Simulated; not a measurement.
# ScGa3: stress in a strained cell

Aim: deform ScGa3 (zz strain of +2 %) and compute stress, forces and field gradients with LAPW, PAW and all-electron datasets made for the crystal.

Method: DFT LDA, scalar-relativistic.

**1. The starting structure**

It takes space group Pm-3m (No. 221, cubic). Conventional cell: a = 4.095 Å, b = 4.095 Å, c = 4.095 Å, α = 90.00°, β = 90.00°, γ = 90.00°. Around Sc (site symmetry m-3m) lie 12 Ga at 2.90 Å. Ga (site symmetry 4/mmm) has 4 Sc at 2.90 Å and 8 Ga at 2.90 Å in its first shell of neighbours.

Structure file:

```cif
data_structure
_symmetry_space_group_name_H-M 'P 1'
_symmetry_Int_Tables_number 1
_cell_length_a 4.0950
_cell_length_b 4.0950
_cell_length_c 4.0950
_cell_angle_alpha 90.000
_cell_angle_beta 90.000
_cell_angle_gamma 90.000
_cell_volume 68.67
loop_
_atom_site_label
_atom_site_type_symbol
_atom_site_fract_x
_atom_site_fract_y
_atom_site_fract_z
_atom_site_occupancy
Sc1 Sc 0.00000 0.00000 0.00000 1
Ga1 Ga 0.00000 0.50000 0.50000 1
Ga2 Ga 0.50000 0.00000 0.50000 1
Ga3 Ga 0.50000 0.50000 0.00000 1
```

Atoms are numbered in the order of the input: Sc1, Ga2, Ga3, Ga4.

**2. After the deformation**

Space group Pm-3m before, P4/mmm after.

**3. LAPW, all electrons**

File input.yaml:

```yaml
crystal:
  lattice:
    - [4.095, 0.0, 0.0]
    - [0.0, 4.095, 0.0]
    - [0.0, 0.0, 4.1769]
  atoms:
    - { symbol: Sc, position: [0.0, 0.0, 0.0] }
    - { symbol: Ga, position: [0.0, 0.5, 0.5] }
    - { symbol: Ga, position: [0.5, 0.0, 0.5] }
    - { symbol: Ga, position: [0.5, 0.5, 0.0] }
kpoints:
  mp_grid: { grid: [9, 9, 9] }
  band_path:
    path:
      - [0.0, 0.0, 0.0]
      - [0.0, 0.5, 0.0]
      - [0.5, 0.5, 0.0]
      - [0.0, 0.0, 0.0]
      - [0.0, 0.0, 0.5]
      - [0.0, 0.5, 0.5]
      - [0.5, 0.5, 0.5]
      - [0.0, 0.0, 0.5]
      - [0.0, 0.5, 0.0]
    npoints: 5
scf:
  occupations: { method: fermi_dirac, width: 0.05 }
hamiltonian:
  xc: lda
  pseudopotentials: { kind: all_electron, lapw: { basis_error: 0.001 } }
output:
  forces: true
  stress: true
  eigenvalues: true
```

Run with:

```
$ dft run input.yaml --threads 1 --pin off --max-ram 4096MiB --backend cpu --events-out ev --progress --plain --runs-dir out
```

The log of the run, shortened:

```text
LAPW: plane waves up to 7.484 Å⁻¹, error target 1.0e-3 eV per atom; small_component_spin mean_spin; Sc in spheres of 1.450 Å, 11 of its electrons in bands, Dirac shells []; Ga in spheres of 1.445 Å, 21 of its electrons in bands, Dirac shells []
[...]
Pseudopotentials: kind: all_electron
Pseudopotential: Sc, LAPW, valence charge 11, Koelling and Harmon's equation, gaussian nucleus
Pseudopotential: Ga, LAPW, valence charge 21, Koelling and Harmon's equation, gaussian nucleus
Functional definition: SPW92
[...]
Crystal: 4 atoms, lattice volume = 70.043 Å³
Basis set: ecut = 213.38247153149382 eV, 469 PW (Γ), exchange–correlation at level 2
Bands: 45, of which v1, the nominal top of the filled ones, is band 37 counted from 1 (36 counted from 0)
Symmetry: 16 space group operations
Space group: P4/mmm (ITA 123), of the structure as read, at distance tolerance 4.1e-5 Å
k-points: 75 of 729
[...]
SCF iter   1: F=—  HF=-179223.112807 eV  |F-HF|=—  |Δ(HF+E_count)|=         —  Δρ=1.38e-2  dr2=2.80e-1  ethr=3.78e-4  ⟨swp⟩=2.4  Hψ=21759  notcnv=0
[...]
the basis was enlarged: its passes take 112.3 KiB over the memory plan, 1 of 1 planned eigensolver slots
[...]
SCF iter  11: F=-179222.770462 eV  HF=-179222.770462 eV  |F-HF|=1.05e-8  |Δ(HF+E_count)|=   1.31e-7  Δρ=2.71e-6  dr2=1.26e-8  ethr=1.09e-10  ⟨swp⟩=2.0  Hψ=9803  notcnv=0
[...]
NSCF: frozen V_eff on 41 k-points
SCF converged after 11 iterations
Free energy (F): -179222.770462 eV
[...]
E sigma→0 (E₀):  -179222.765486 eV
Entropy (-TS):   -0.009952 eV (-2.488 meV/atom)
Fermi energy:    13.004078 eV
[...]
--- Forces (eV/Å), atoms counted from 1 ---
  atom   1  Sc     0.00000000     0.00000000     0.00000000
  atom   2  Ga     0.00000000     0.00000000     0.00000000
  atom   3  Ga     0.00000000     0.00000000     0.00000000
  atom   4  Ga     0.00000000     0.00000000     0.00000000
[...]
--- Stress (GPa, compression-positive) ---
       -5.988627       0.000000       0.000000
        0.000000      -5.988627       0.000000
        0.000000       0.000000      -8.078870
  P = ⅓ Tr σ = -6.6854 GPa (-66.854 kbar)
--- Band table (eV; the first three rows and the last of 75) ---
[...]
```

It took 85 s on 1 thread of Arm Neoverse V1, shared host; peak memory 0.63 GiB.

This run gives: pressure -6.69 GPa; no gap.

**4. PAW with frozen cores**

File input.yaml:

```yaml
crystal:
  lattice:
    - [4.095, 0.0, 0.0]
    - [0.0, 4.095, 0.0]
    - [0.0, 0.0, 4.1769]
  atoms:
    - { symbol: Sc, position: [0.0, 0.0, 0.0] }
    - { symbol: Ga, position: [0.0, 0.5, 0.5] }
    - { symbol: Ga, position: [0.5, 0.0, 0.5] }
    - { symbol: Ga, position: [0.5, 0.5, 0.0] }
kpoints:
  mp_grid: { grid: [9, 9, 9] }
scf:
  occupations: { method: fermi_dirac, width: 0.05 }
hamiltonian:
  xc: lda
  pseudopotentials: { kind: paw }
output:
  forces: true
  stress: true
  eigenvalues: true
  efg: { contact_densities: true }
```

Run with:

```
$ dft run input.yaml --threads 1 --pin off --max-ram 4096MiB --backend cpu --events-out ev --progress --plain --runs-dir out
```

The log of the run, shortened:

```text
[...]
Pseudopotentials: kind: paw
Pseudopotential: Sc, paw, valence charge 11, recommended cutoff 420 eV (normal)
Pseudopotential: Ga, paw, valence charge 13, recommended cutoff 420 eV (normal)
[... 1 set-up line as earlier in the session ...]
[...]
Crystal: 4 atoms, lattice volume = 70.043 Å³
Basis set: ecut = 420 eV, 1357 PW (Γ)
Bands: 30, of which v1, the nominal top of the filled ones, is band 25 counted from 1 (24 counted from 0)
[... 2 set-up lines as earlier in the session ...]
k-points: 75 of 729
[...]
SCF iter   1: F=—  HF=-13212.112516 eV  |F-HF|=—  |Δ(HF+E_count)|=         —  Δρ=6.45e-3  dr2=1.46e-2  ethr=1.77e-3  ⟨swp⟩=5.9  Hψ=9446  notcnv=0
[...]
SCF iter   7: F=-13212.108048 eV  HF=-13212.108048 eV  |F-HF|=2.43e-8  |Δ(HF+E_count)|=   1.81e-7  Δρ=7.12e-6  dr2=3.88e-8  ethr=2.00e-10  ⟨swp⟩=3.3  Hψ=8556  notcnv=0
[...]
--- Stress (GPa, compression-positive) ---
       -6.017243       0.000000       0.000000
        0.000000      -6.017243       0.000000
        0.000000       0.000000      -8.107279
  P = ⅓ Tr σ = -6.7139 GPa (-67.139 kbar)
--- PAW observables at the nuclei: V_zz in 10²¹ V/m², potentials from the cell's mean, atoms counted from 1 ---
  atom   1  Sc V_zz =    +0.357254   η = 0.0000   by run symmetry: allowed
            electrostatic potential = -2371.708189 V   contact ρ = 48230.157295 e/Å³
  atom   2  Ga V_zz =    +6.243852   η = 0.0516   by run symmetry: allowed
            electrostatic potential = -4134.556264 V   contact ρ = 186483.059687 e/Å³
  atom   3  Ga V_zz =    +6.243852   η = 0.0516   by run symmetry: allowed
            electrostatic potential = -4134.556264 V   contact ρ = 186483.059687 e/Å³
  atom   4  Ga V_zz =    +6.785046   η = 0.0000   by run symmetry: allowed
            electrostatic potential = -4134.573356 V   contact ρ = 186483.493533 e/Å³
--- Band table (eV; the first three rows and the last of 75) ---
[...]
```

Wall time 13 s (1 thread of Arm Neoverse V1, shared host); peak memory 0.45 GiB.

Read from it: pressure -6.71 GPa; no gap; Vzz Sc1 0.36 (η = 0.00), Ga2 6.24 (η = 0.05), Ga4 6.79 (η = 0.00) (10²¹ V/m²).

**5. All-electron PAW on datasets made for the crystal**

input.yaml: that of step 4 with these lines changed.

```diff
@@ -16,3 +16,3 @@
   xc: lda
-  pseudopotentials: { kind: paw }
+  pseudopotentials: { kind: all_electron, datasets: crystal }
 output:
```

Run with:

```
$ dft run input.yaml --threads 1 --pin off --max-ram 4096MiB --backend cpu --events-out ev --progress --plain --runs-dir out
```

The log of the run, shortened:

```text
[...]
[... 1 set-up line as earlier in the session ...]
Pseudopotential: Sc, paw, valence charge 11, recommended cutoff 240 eV (normal), Koelling and Harmon's equation, gaussian nucleus
Pseudopotential: Ga, paw, valence charge 13, recommended cutoff 240 eV (normal), Koelling and Harmon's equation, gaussian nucleus
[... 1 set-up line as earlier in the session ...]
[...]
Crystal: 4 atoms, lattice volume = 70.043 Å³
Basis set: ecut = 240 eV, 603 PW (Γ)
Bands: 30, of which v1, the nominal top of the filled ones, is band 25 counted from 1 (24 counted from 0)
[... 2 set-up lines as earlier in the session ...]
k-points: 75 of 729
[...]
SCF iter   1: F=—  HF=-179222.900403 eV  |F-HF|=—  |Δ(HF+E_count)|=         —  Δρ=2.26e-2  dr2=4.93e-1  ethr=9.25e-4  ⟨swp⟩=3.6  Hψ=11277  notcnv=0
[...]
--- Stress (GPa, compression-positive) ---
       -5.989105       0.000000       0.000000
        0.000000      -5.989105       0.000000
        0.000000       0.000000      -8.079527
  P = ⅓ Tr σ = -6.6859 GPa (-66.859 kbar)
--- PAW observables at the nuclei: V_zz in 10²¹ V/m², potentials from the cell's mean, atoms counted from 1 ---
  atom   1  Sc V_zz =    +0.379679   η = 0.0000   by run symmetry: allowed
            electrostatic potential = -2368.709492 V   contact ρ = 48275.140246 e/Å³
  atom   2  Ga V_zz =    +6.242617   η = 0.0555   by run symmetry: allowed
            electrostatic potential = -4131.141176 V   contact ρ = 186549.669131 e/Å³
  atom   3  Ga V_zz =    +6.242617   η = 0.0555   by run symmetry: allowed
            electrostatic potential = -4131.141176 V   contact ρ = 186549.669131 e/Å³
  atom   4  Ga V_zz =    +6.807862   η = 0.0000   by run symmetry: allowed
            electrostatic potential = -4131.156990 V   contact ρ = 186550.102594 e/Å³
--- Band table (eV; the first three rows and the last of 75) ---
[... band rows left out ...]
[...]
```

Run time: 30 s. Hardware: 1 thread of Arm Neoverse V1, shared host; peak memory 0.63 GiB.

This run gives: pressure -6.69 GPa; no gap; Vzz Sc1 0.38 (η = 0.00), Ga2 6.24 (η = 0.06), Ga4 6.81 (η = 0.00) (10²¹ V/m²).

**6. Stress and forces compared**

Stress (GPa, compression positive):

```tsv
method	xx	yy	zz	yz	xz	xy
LAPW	-5.99	-5.99	-8.08	0.00	0.00	0.00
PAW	-6.02	-6.02	-8.11	0.00	0.00	0.00
crystal datasets	-5.99	-5.99	-8.08	0.00	0.00	0.00
```

| method | pressure (GPa) | Vzz Sc1 (10²¹ V/m²) | Vzz Ga2 (10²¹ V/m²) | Vzz Ga4 (10²¹ V/m²) | SCF cycles, by the record's count |
| --- | --- | --- | --- | --- | --- |
| LAPW | -6.69 | – | – | – | 11 |
| PAW | -6.71 | 0.36 | 6.24 | 6.79 | 7 |
| crystal datasets | -6.69 | 0.38 | 6.24 | 6.81 | 11 |

**7. Summary of results**

| quantity | value |
| --- | --- |
| pressure | LAPW -6.69, PAW -6.71, crystal datasets -6.69 GPa |
| largest shear or deviatoric stress (LAPW) | 1.39 GPa |

In words: The largest part of the stress beyond the pressure is 1.39 GPa in size, in the zz component; the atoms are carried along and not relaxed. No run of the undeformed cell stands beside it, so pressure and stress hold what the given cell had before the change, as far as its symmetry allows. PAW: stress within 0.03 GPa of LAPW. Crystal datasets: stress within 0.01 GPa of LAPW.
